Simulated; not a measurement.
# Cr2B3: what a guessed cell relaxes into

Aim: relax a trial structure of Cr2B3 and see where it ends.

Method: DFT PBE, scalar-relativistic, plane waves, PAW.

2 further runs of the same task are left out: 1 that didn't finish, 1 set aside as unsound or not needed.

### Step 1. The structure to begin with

The structure is cubic, space group Pm-3m (No. 221). The conventional cell has a = 3.600 Å, b = 3.600 Å, c = 3.600 Å, α = 90.00°, β = 90.00°, γ = 90.00°. Cr (site symmetry m-3m) has 12 B at 2.55 Å as nearest neighbours. Cr (site symmetry m-3m) has 6 B at 1.80 Å as nearest neighbours. 

As a file:

```xyz
5
Lattice="3.6003 0.0000 0.0000 0.0000 3.6003 0.0000 0.0000 0.0000 3.6003" Properties=species:S:1:pos:R:3 pbc="T T T"
Cr    1.8001    1.8001    1.8001
Cr    0.0000    0.0000    0.0000
B     1.8001    0.0000    0.0000
B     0.0000    1.8001    0.0000
B     0.0000    0.0000    1.8001
```

The cell is invented: species swapped into a database cell of Tl2F3 (Pm-3m, No. 221), with Cr on the Tl sites and B on the F sites. The dimensions are guesses.

### Step 2. The guess as it stands, on a coarse mesh

Input file input.yaml:

```yaml
crystal:
  lattice:
    - [3.60028474, 0.0, 0.0]
    - [0.0, 3.60028474, 0.0]
    - [0.0, 0.0, 3.60028474]
  atoms:
    - { symbol: Cr, position: [0.5, 0.5, 0.5], spin: 3.0 }
    - { symbol: Cr, position: [0.0, 0.0, 0.0], spin: 3.0 }
    - { symbol: B, position: [0.5, 0.0, 0.0] }
    - { symbol: B, position: [0.0, 0.5, 0.0] }
    - { symbol: B, position: [0.0, 0.0, 0.5] }
basis:
  ecutwfc: 420
kpoints:
  mp_grid: { grid: [6, 6, 6] }
hamiltonian:
  xc: pbe
scf:
  occupations: { method: gaussian, width: 0.1 }
  lower_state_search: "off"
output:
  forces: true
  stress: true
  eigenvalues: true
  populations: true
magnetization:
  spin_polarized: true
```

Run with:

```bash
dft run input.yaml --threads 1 --pin off --max-ram 2560MiB --backend cpu --events-out ev --progress --plain --runs-dir out
```

The log of the run, cut to the lines that bear on the results:

```text
[...]
SCF converged after 16 iterations
Magnetization: 2.5159 μB (19.7579 up, 17.2421 down)
Absolute magnetization: 3.1644 μB (∫|ρ↑−ρ↓|, with the PAW one-centre terms)
Spin contamination: 0.2621 ħ² per cell (⟨S²⟩ above its minimum at these occupations)
Per-site moments (μB) at R_I (Å): [(2.6042552425151473, 1.050136623465784), (0.012519998386132216, 0.7425587276250001), (-0.05007343506263325, 0.7425587276250001), (-0.05007343506263359, 0.7425587276250001), (-0.05007343506263326, 0.7425587276250001)]
Free energy (F): -7217.484786 eV
[...]
E sigma→0 (E₀):  -7217.474794 eV
Entropy (-TS):   -0.019984 eV (-3.997 meV/atom)
Fermi energy:    14.288990 eV
[...]
  atom   3  B      0.00000000    -0.00000000     0.00000000
  atom   4  B      0.00000000    -0.00000000     0.00000000
  atom   5  B      0.00000000     0.00000000     0.00000000
[...]
--- Stress (GPa, compression-positive) ---
       27.098418       0.000000       0.000000
       -0.000000      27.098418       0.000000
        0.000000       0.000000      27.098418
  P = ⅓ Tr σ = 27.0984 GPa (270.984 kbar)
--- Band table (eV; the first three rows and the last of 40) ---
[... band rows left out ...]
[...]
--- Löwdin populations: 5 sites ---
  site symbol       q [e]    m [muB]
     0     Cr     13.1175     2.8374
     1     Cr     13.9867     0.0209
     2      B      3.2651    -0.1148
     3      B      3.2651    -0.1148
     4      B      3.2651    -0.1148
  spilling = 0.002718 (of n_electrons = 37.000000)
```

Run time: 11 s. Hardware: 1 thread of Intel Xeon at 2.50GHz (Skylake/Cascade Lake), shared host; peak memory 0.35 GiB.

Site by site:

| atom | moment in the atom's sphere (μB) | Löwdin electrons |
| --- | --- | --- |
| Cr1 | 2.60 | 13.12 |
| Cr2 | 0.01 | 13.99 |
| B3 | -0.05 | 3.27 |
| B4 | -0.05 | 3.27 |
| B5 | -0.05 | 3.27 |

The probe gives pressure 27.1 GPa, largest force 0.00 eV/Å, gap on this mesh none (metal). A cheap, loose relaxation comes first.

### Step 3. Rough relaxation on the coarse mesh

Edit input.yaml of step 2 so:

```diff
@@ -27 +27,6 @@
   spin_polarized: true
+relax:
+  adjacent_minimum: "off"
+  f_tol: 0.04
+  max_steps: 70
+  cell: { stress_tol: 0.4 }
```

Run with:

```bash
dft run input.yaml --threads 1 --pin off --max-ram 2560MiB --backend cpu --events-out ev --progress --plain --runs-dir out
```

The log of the run:

```text
Warning: RAYON_NUM_THREADS=1 ignored (pool sized by the plan → 1); use --threads N
Engine: dft, x86_64-unknown-linux-gnu
Pseudopotentials: kind: paw
Pseudopotential: Cr, paw, valence charge 14, recommended cutoff 420 eV (normal), Cr.paw
Pseudopotential: B, paw, valence charge 3, recommended cutoff 420 eV (normal), B.paw
Functional definition: PBE
  parameter kappa = 0.804
  parameter beta = 0.06672455060314922
  exchange = pbe_x(kappa = kappa, mu = beta*pi^2/3)
  correlation = pbe_c(beta = beta)
Crystal: 5 atoms, lattice volume = 46.667 Å³
Basis set: ecut = 420 eV, 925 PW (Γ), exchange–correlation on 50×50×50 points (8 copies of the dense FFT grid, shifted against one another)
Bands: 27, of which v1, the nominal top of the filled ones, is band 19 counted from 1 (18 counted from 0)
Symmetry: 48 space group operations
Space group: Pm-3m (ITA 221), of the structure as read, at distance tolerance 3.6e-5 Å
Magnetic group: BNS 221.92 (UNI 1594), of the structure as read, at distance tolerance 3.6e-5 Å
k-points: 20 of 216
Non-local potential: Cr, projectors of the file, l = 0: 3, l = 1: 2, l = 2: 3, l = 3: 1
Non-local potential: B, projectors of the file, l = 0: 2, l = 1: 2, l = 2: 1
PAW form: soft (Blöchl's): semilocal exchange-correlation on the pseudo side does not see the compensation charge
PAW one-centre angular grid: Cr, 590 points (default); XC on 64 Gauss nodes
PAW one-centre angular grid: B, 110 points (default); XC on 64 Gauss nodes
Initial density: superposition of atomic densities (chi_scale 0.1, normalization cell)
Starting moments: Σ|m| = 6 μB on 2 of 5 sites
Initial wavefunctions: pseudopotential atomic-orbital guess
Functional: x = pbe(κ = 0.804, μ = 0.2195149727645171), c = pbe(β = 0.06672455060314922)
SCF iter   1: F=—  HF=-7226.417037 eV  |F-HF|=—  |Δ(HF+E_count)|=         —  Δρ=2.88e-1 (↑2.88e-1 ↓1.26e-1)  dr2=8.98e1  dr2_m=7.45e0  M=1.093 μB ∫|m|=1.394 μB  β_m=0.30  ethr=3.10e-3  ⟨swp⟩=5.0  Hψ=3871  notcnv=0
preconditioner: auto → Kerker (q_TF=auto, 2.625 Å⁻¹)  [metal: Δε(μ)=0.023 eV  Ē_g=8.504 eV  σ=0.100 eV  W_gap=0.13  n_scr=18 (ndim 8)  ℏωp=24.9 eV  f_vac=0.000  D(μ)=3.45/eV (n_scr^D=32)]
spin=Collinear: Kerker preconditioning applied to the charge; magnetization (m = ρ↑ − ρ↓) channel mixes plain (no charge-response kernel on spin).
SCF iter   2: F=—  HF=-7217.938923 eV  |F-HF|=—  |Δ(HF+E_count)|=    8.48e0  Δρ=1.51e-1 (↑1.51e-1 ↓4.94e-2)  dr2=7.33e0  dr2_m=3.07e0  M=4.282 μB ∫|m|=4.576 μB  β_m=0.30  ethr=3.10e-3  ⟨swp⟩=3.9  Hψ=2817  notcnv=0  defer=110
Mixer restart at iter 2: flushing history
spin-set hold released at iteration 2 (the charge has settled, or the pull on large starting moments outlasts its swing): the magnetisation degrees of freedom join the quasi-Newton model from the next iteration; the mixer history was flushed
SCF iter   3: F=—  HF=-7217.562767 eV  |F-HF|=—  |Δ(HF+E_count)|=   3.76e-1  Δρ=8.97e-2 (↑6.89e-2 ↓8.97e-2)  dr2=7.71e0  dr2_m=1.85e0  M=2.889 μB ∫|m|=3.494 μB  β_m=0.30  ethr=3.10e-3  ⟨swp⟩=2.8  Hψ=2257  notcnv=0  defer=97
SCF iter   4: F=—  HF=-7217.287894 eV  |F-HF|=—  |Δ(HF+E_count)|=   2.75e-1  Δρ=6.50e-2 (↑6.50e-2 ↓3.92e-2)  dr2=7.21e-1  dr2_m=9.39e-1  M=3.631 μB ∫|m|=4.082 μB  β_m=0.38  ethr=3.10e-3  ⟨swp⟩=2.4  Hψ=1719  notcnv=0  defer=94
SCF iter   5: F=—  HF=-7217.391760 eV  |F-HF|=—  |Δ(HF+E_count)|=   1.04e-1  Δρ=2.86e-2 (↑2.86e-2 ↓2.71e-2)  dr2=2.32e-1  dr2_m=2.51e-1  M=3.361 μB ∫|m|=3.883 μB  β_m=0.41  ethr=1.95e-3  ⟨swp⟩=2.4  Hψ=1798  notcnv=0  defer=95
SCF iter   6: F=—  HF=-7217.432426 eV  |F-HF|=—  |Δ(HF+E_count)|=   4.07e-2  Δρ=1.52e-2 (↑1.08e-2 ↓1.52e-2)  dr2=4.39e-2  dr2_m=6.47e-2  M=3.087 μB ∫|m|=3.660 μB  β_m=0.70  ethr=6.27e-4  ⟨swp⟩=2.0  Hψ=1910  notcnv=0  defer=99
SCF iter   7: F=—  HF=-7217.465509 eV  |F-HF|=—  |Δ(HF+E_count)|=   3.31e-2  Δρ=6.87e-3 (↑6.87e-3 ↓5.91e-3)  dr2=4.74e-3  dr2_m=1.66e-2  M=2.822 μB ∫|m|=3.432 μB  β_m=0.85  ethr=1.19e-4  ⟨swp⟩=2.1  Hψ=1568  notcnv=0  defer=101
SCF iter   8: F=—  HF=-7217.477645 eV  |F-HF|=—  |Δ(HF+E_count)|=   1.21e-2  Δρ=4.99e-3 (↑4.02e-3 ↓4.99e-3)  dr2=3.26e-3  dr2_m=8.16e-3  M=2.717 μB ∫|m|=3.338 μB  β_m=0.93  ethr=1.28e-5  ⟨swp⟩=2.5  Hψ=1880  notcnv=0  defer=98
SCF iter   9: F=—  HF=-7217.482625 eV  |F-HF|=—  |Δ(HF+E_count)|=   4.98e-3  Δρ=3.82e-3 (↑1.57e-3 ↓3.82e-3)  dr2=4.37e-3  dr2_m=2.70e-3  M=2.653 μB ∫|m|=3.282 μB  β_m=0.96  ethr=8.80e-6  ⟨swp⟩=2.1  Hψ=1446  notcnv=0  defer=97
SCF iter  10: F=—  HF=-7217.484927 eV  |F-HF|=—  |Δ(HF+E_count)|=   2.30e-3  Δρ=1.16e-3 (↑7.22e-4 ↓1.16e-3)  dr2=2.33e-3  dr2_m=7.65e-5  M=2.546 μB ∫|m|=3.199 μB  β_m=0.98  ethr=8.80e-6  ⟨swp⟩=2.0  Hψ=1447  notcnv=0  defer=94
SCF iter  11: F=—  HF=-7217.484990 eV  |F-HF|=—  |Δ(HF+E_count)|=   6.35e-5  Δρ=1.18e-3 (↑1.18e-3 ↓3.25e-4)  dr2=1.17e-3  dr2_m=1.04e-4  M=2.510 μB ∫|m|=3.164 μB  β_m=0.99  ethr=6.29e-6  ⟨swp⟩=1.7  Hψ=1139  notcnv=0  defer=94
SCF iter  12: F=—  HF=-7217.484995 eV  |F-HF|=—  |Δ(HF+E_count)|=   4.41e-6  Δρ=8.68e-4 (↑8.68e-4 ↓2.26e-4)  dr2=7.42e-4  dr2_m=4.60e-5  M=2.512 μB ∫|m|=3.161 μB  β_m=1.00  ethr=3.16e-6  ⟨swp⟩=1.2  Hψ=1002  notcnv=0  defer=94
SCF iter  13: F=—  HF=-7217.484951 eV  |F-HF|=—  |Δ(HF+E_count)|=   4.35e-5  Δρ=8.00e-5 (↑8.00e-5 ↓3.97e-5)  dr2=3.01e-6  dr2_m=1.10e-6  M=2.516 μB ∫|m|=3.164 μB  β_m=0.95  ethr=2.01e-6  ⟨swp⟩=1.2  Hψ=992  notcnv=0  defer=94
SCF iter  14: F=—  HF=-7217.484787 eV  |F-HF|=—  |Δ(HF+E_count)|=   1.64e-4  Δρ=7.83e-5 (↑7.83e-5 ↓4.36e-5)  dr2=8.48e-6  dr2_m=2.34e-7  M=2.516 μB ∫|m|=3.164 μB  β_m=0.95  ethr=8.14e-9  ⟨swp⟩=2.4  Hψ=1528  notcnv=0  defer=94
SCF iter  15: F=—  HF=-7217.484786 eV  |F-HF|=—  |Δ(HF+E_count)|=   5.61e-7  Δρ=1.75e-5 (↑1.75e-5 ↓6.19e-6)  dr2=3.24e-7  dr2_m=1.72e-8  M=2.516 μB ∫|m|=3.164 μB  β_m=0.98  ethr=8.14e-9  ⟨swp⟩=2.1  Hψ=1216  notcnv=0  defer=94
iter 16 did not close the SCF: its close was put off until two iterations running show no level that it waits for move by more than its bar (scf_convergence_deferred on its scf_iter line)
SCF iter  16: F=-7217.484786 eV  HF=-7217.484786 eV  |F-HF|=3.32e-9  |Δ(HF+E_count)|=   2.10e-8  Δρ=1.71e-6 (↑1.71e-6 ↓1.27e-6)  dr2=3.42e-9  dr2_m=1.59e-10  M=2.516 μB ∫|m|=3.164 μB  β_m=0.90  ethr=2.70e-10  ⟨swp⟩=7.9  Hψ=3959  notcnv=0
iter 17 did not close the SCF: its close was put off until two iterations running show no level that it waits for move by more than its bar (scf_convergence_deferred on its scf_iter line)
SCF iter  17: F=-7217.484786 eV  HF=-7217.484786 eV  |F-HF|=8.73e-11  |Δ(HF+E_count)|=  4.97e-10  Δρ=4.92e-7 (↑4.92e-7 ↓1.75e-7)  dr2=1.30e-10  dr2_m=2.59e-11  M=2.516 μB ∫|m|=3.164 μB  β_m=0.95  ethr=9.25e-12  ⟨swp⟩=1.1  Hψ=2658  notcnv=0
SCF iter  18: F=-7217.484786 eV  HF=-7217.484786 eV  |F-HF|=7.28e-11  |Δ(HF+E_count)|=  1.09e-11  Δρ=2.67e-7 (↑2.67e-7 ↓1.08e-7)  dr2=8.22e-11  dr2_m=3.92e-12  M=2.516 μB ∫|m|=3.164 μB  ethr=1.00e-12  ⟨swp⟩=1.0  Hψ=2302  notcnv=0
SCF 1 converged in 18 iterations: F = -7217.484786 eV  dr2 = 8.22e-11
relax step   1: F+E_penalty+E_count = -7217.48478623 eV  Δ(F+E_penalty+E_count) = +0.000e0 eV  max|allowed force component| = 2.286e-29 eV/Å  Δτ_max = 0.0000 Å  P = +27.098 GPa  Ω = 46.667 Å³  (18 SCF iters, dr2 threshold 1.00e-7 eV, accepted)
[... from here on, the SCF cycles and remarks between the steps are left out ...]
relax step   2: F+E_penalty+E_count = -7217.88132037 eV  Δ(F+E_penalty+E_count) = -3.965e-1 eV  max|allowed force component| = 1.006e-29 eV/Å  Δτ_max = 0.0000 Å  P = +14.301 GPa  Ω = 49.795 Å³  energy of the carried Pulay correction = -3.928e-3 eV  (14 SCF iters, dr2 threshold 5.00e-7 eV, accepted)
relax step   3: F+E_penalty+E_count = -7218.07561430 eV  Δ(F+E_penalty+E_count) = -1.943e-1 eV  max|allowed force component| = 1.363e-29 eV/Å  Δτ_max = 0.0000 Å  P = +2.257 GPa  Ω = 53.821 Å³  energy of the carried Pulay correction = -8.626e-3 eV  (15 SCF iters, dr2 threshold 5.00e-7 eV, accepted)
relax step   4: F+E_penalty+E_count = -7218.08149837 eV  Δ(F+E_penalty+E_count) = -5.884e-3 eV  max|allowed force component| = 5.270e-29 eV/Å  Δτ_max = 0.0000 Å  P = +0.029 GPa  Ω = 54.782 Å³  energy of the carried Pulay correction = -9.693e-3 eV  (12 SCF iters, dr2 threshold 5.00e-7 eV, accepted)
relax step   5: F+E_penalty+E_count = -7218.10156120 eV  Δ(F+E_penalty+E_count) = -2.006e-2 eV  max|allowed force component| = 2.687e-29 eV/Å  Δτ_max = 0.0000 Å  P = +0.586 GPa  Ω = 54.782 Å³  stress off target by 5.86e-1 GPa  SCF on the basis re-selected at this cell (its energy is not comparable with the rows above)  (10 SCF iters)
relax step   6: F+E_penalty+E_count = -7218.10177936 eV  Δ(F+E_penalty+E_count) = -2.182e-4 eV  max|allowed force component| = 5.410e-29 eV/Å  Δτ_max = 0.0000 Å  P = -0.019 GPa  Ω = 55.051 Å³  energy of the carried Pulay correction = -2.562e-4 eV  (8 SCF iters, dr2 threshold 5.00e-7 eV, accepted)
relax step   7: F+E_penalty+E_count = -7218.10212121 eV  Δ(F+E_penalty+E_count) = -3.419e-4 eV  max|allowed force component| = 5.343e-29 eV/Å  Δτ_max = 0.0000 Å  P = -0.020 GPa  Ω = 55.051 Å³  stress off target by 2.02e-2 GPa  SCF on the basis re-selected at this cell (its energy is not comparable with the rows above)  (8 SCF iters)
basis re-selected at this cell: Δ(F+E_penalty+E_count) = -3.419e-4 eV, ΔP = -0.001 GPa vs the last step (what re-selecting the basis moved, of the pressure what is left beyond the Pulay correction that the steps carried, after the strain that the cell walked since its last selection, with what the two solves' SCF thresholds leave and, on support functions, any second-order correction that the steps lacked; it is no measure of the basis error at this ecutwfc). This SCF's stress stands 2.02e-2 GPa from its target on what of the cell is left free (relax.cell.stress_tol is 4.00e-1 GPa) and its largest allowed force component is 5.34e-29 eV/Å (relax.f_tol is 4.00e-2 eV/Å): within both
SCF converged after 8 iterations
Magnetization: 3.3112 μB (20.1556 up, 16.8444 down)
Absolute magnetization: 3.8907 μB (∫|ρ↑−ρ↓|, with the PAW one-centre terms)
Spin contamination: 0.3383 ħ² per cell (⟨S²⟩ above its minimum at these occupations)
Per-site moments (μB) at R_I (Å): [(3.247759356705724, 1.109591587973465), (0.07672367869854677, 0.7845997362035867), (-0.049378889162861324, 0.7845997362035867), (-0.049378889162861636, 0.7845997362035867), (-0.049378889162861136, 0.7845997362035867)]
Free energy (F): -7218.102121 eV
Harris-Foulkes:  -7218.102121 eV  (|F-HF|=2.90e-9)
Internal energy: -7218.068532 eV  (E = F + TS)
E sigma→0 (E₀):  -7218.085327 eV
Entropy (-TS):   -0.033589 eV (-6.718 meV/atom)
Fermi energy:    11.524453 eV
--- Per-component energies (eV) ---
  E_band       = -446.893719
  E_kinetic    = 818.343913
  E_local      = -3511.720688  (includes V_loc(G=0)·N_el)
  E_nonlocal   = 204.766479
  E_hartree    = 1501.090104
  E_xc         = -370.113119
  E_vxc        = -463.304398  (∫ρ·V_xc dr)
  E_paw        = -2632.327544  (= ΣΔE_a)
  E_vpaw       = -497.159839  (= ΣTr[D̂ρ^β])
  E_aug_tail   = 0.000799  (compensation charges beyond the density's cutoff)
  E_ewald      = -3228.108474
  E_smearing   = -0.033589  (= −TS)
  E_closure    = -0.000000  (closes the sum)
  Σ components = -7218.102121   (vs F -7218.102121, Δ=0.00e0)
--- Forces (eV/Å), atoms counted from 1 ---
  atom   1  Cr    -0.00000000     0.00000000     0.00000000
  atom   2  Cr    -0.00000000     0.00000000    -0.00000000
  atom   3  B     -0.00000000     0.00000000    -0.00000000
  atom   4  B      0.00000000    -0.00000000    -0.00000000
  atom   5  B      0.00000000     0.00000000    -0.00000000
  max |Σ_I F_I| component: 6.94e-29 eV/Å
--- Stress (GPa, compression-positive) ---
       -0.020236       0.000000       0.000000
        0.000000      -0.020236      -0.000000
        0.000000      -0.000000      -0.020236
  P = ⅓ Tr σ = -0.0202 GPa (-0.202 kbar)
--- Band table (eV; the first three rows and the last of 40) ---
  k-point 0 ↑: bands = ["-61.5159", "-59.4291", "-32.8700", "-32.8700", "-32.8700", "-30.9180", "-30.9180", "-30.9180", "0.5744", "5.7634", "5.7634", "9.0073", "9.0073", "9.0073", "9.9517", "9.9517", "9.9517", "10.1169", "10.1169", "11.7187", "11.7187", "11.7187", "14.4236", "14.4236", "14.4236", "16.0550", "16.5033"]
[... 3 lines left out ...]
--- Relaxed structure (5 steps of the walk, 5 accepted, 2 SCFs on fresh bases) ---
  F+E_penalty+E_count = -7218.10212121 eV   max|allowed force component| = 5.343e-29 eV/Å   (the final SCF, on the basis selected at the relaxed cell)
  cell:  # Å, volume = 55.0507 Å³
    - [3.8041199331082995, 2.712351338345357e-33, -1.3642003772742918e-33]
    - [6.5802606433230555e-34, 3.8041199331082995, 1.2839532962581572e-34]
    - [-3.3703774026776623e-34, 1.2839532962581572e-34, 3.8041199331082995]
  atoms:
    - { symbol: Cr, position: [0.49999999999999994, 0.49999999999999994, 0.49999999999999994] }
    - { symbol: Cr, position: [5.959912697064553e-47, 6.686727868561933e-37, 2.2289092894273944e-36] }
    - { symbol: B, position: [0.49999999999999994, -4.457818578514117e-37, 2.228909289427431e-36] }
    - { symbol: B, position: [8.797672319739471e-47, 0.49999999999999994, 1.6716819670675024e-36] }
    - { symbol: B, position: [1.0622636063790422e-46, 6.686727868521394e-37, 0.49999999999999994] }
--- Löwdin populations: 5 sites ---
  site symbol       q [e]    m [muB]
     0     Cr     13.0316     3.5146
     1     Cr     13.8637     0.1018
     2      B      3.3362    -0.1049
     3      B      3.3362    -0.1049
     4      B      3.3362    -0.1049
  spilling = 0.002597 (of n_electrons = 37.000000)
```

It took 72 s on 1 thread of Intel Xeon at 2.50GHz (Skylake/Cascade Lake), shared host; peak memory 0.38 GiB.

The steps of the relaxation:

```
step  E - E(step 1) (eV/cell)  largest force component (eV/Å)  pressure (GPa)  volume (Å³)
   1                   0.0000                          0.0000           27.10        46.67
   2                  -0.3965                          0.0000           14.30        49.79
   3                  -0.5908                          0.0000            2.26        53.82
   4                  -0.5967                          0.0000            0.03        54.78
   5                  -0.6168                          0.0000            0.59        54.78
   6                  -0.6170                          0.0000           -0.02        55.05
   7                  -0.6173                          0.0000           -0.02        55.05
```

Step 1 is the start. Steps 5, 7 each repeat the geometry before them on a plane-wave basis chosen anew, so the energy can jump there without any move.

|  | before | after | change |
| --- | --- | --- | --- |
| a (Å) | 3.600 | 3.804 | +5.7 % |
| b (Å) | 3.600 | 3.804 | +5.7 % |
| c (Å) | 3.600 | 3.804 | +5.7 % |
| volume (Å³/atom) | 9.33 | 11.01 | +18.0 % |
| shortest distance (Å) | 1.800 | 1.902 | +5.7 % |
| space group (0.01 Å) | Pm-3m | Pm-3m | same |

Forces and stress were held to the start's 48 operations: a distortion of lower symmetry was not tested.

Per atom:

| atom | moment in the atom's sphere (μB) | Löwdin electrons |
| --- | --- | --- |
| Cr1 | 3.25 | 13.03 |
| Cr2 | 0.08 | 13.86 |
| B3 | -0.05 | 3.34 |
| B4 | -0.05 | 3.34 |
| B5 | -0.05 | 3.34 |

(Continued in part 2 of 3.)
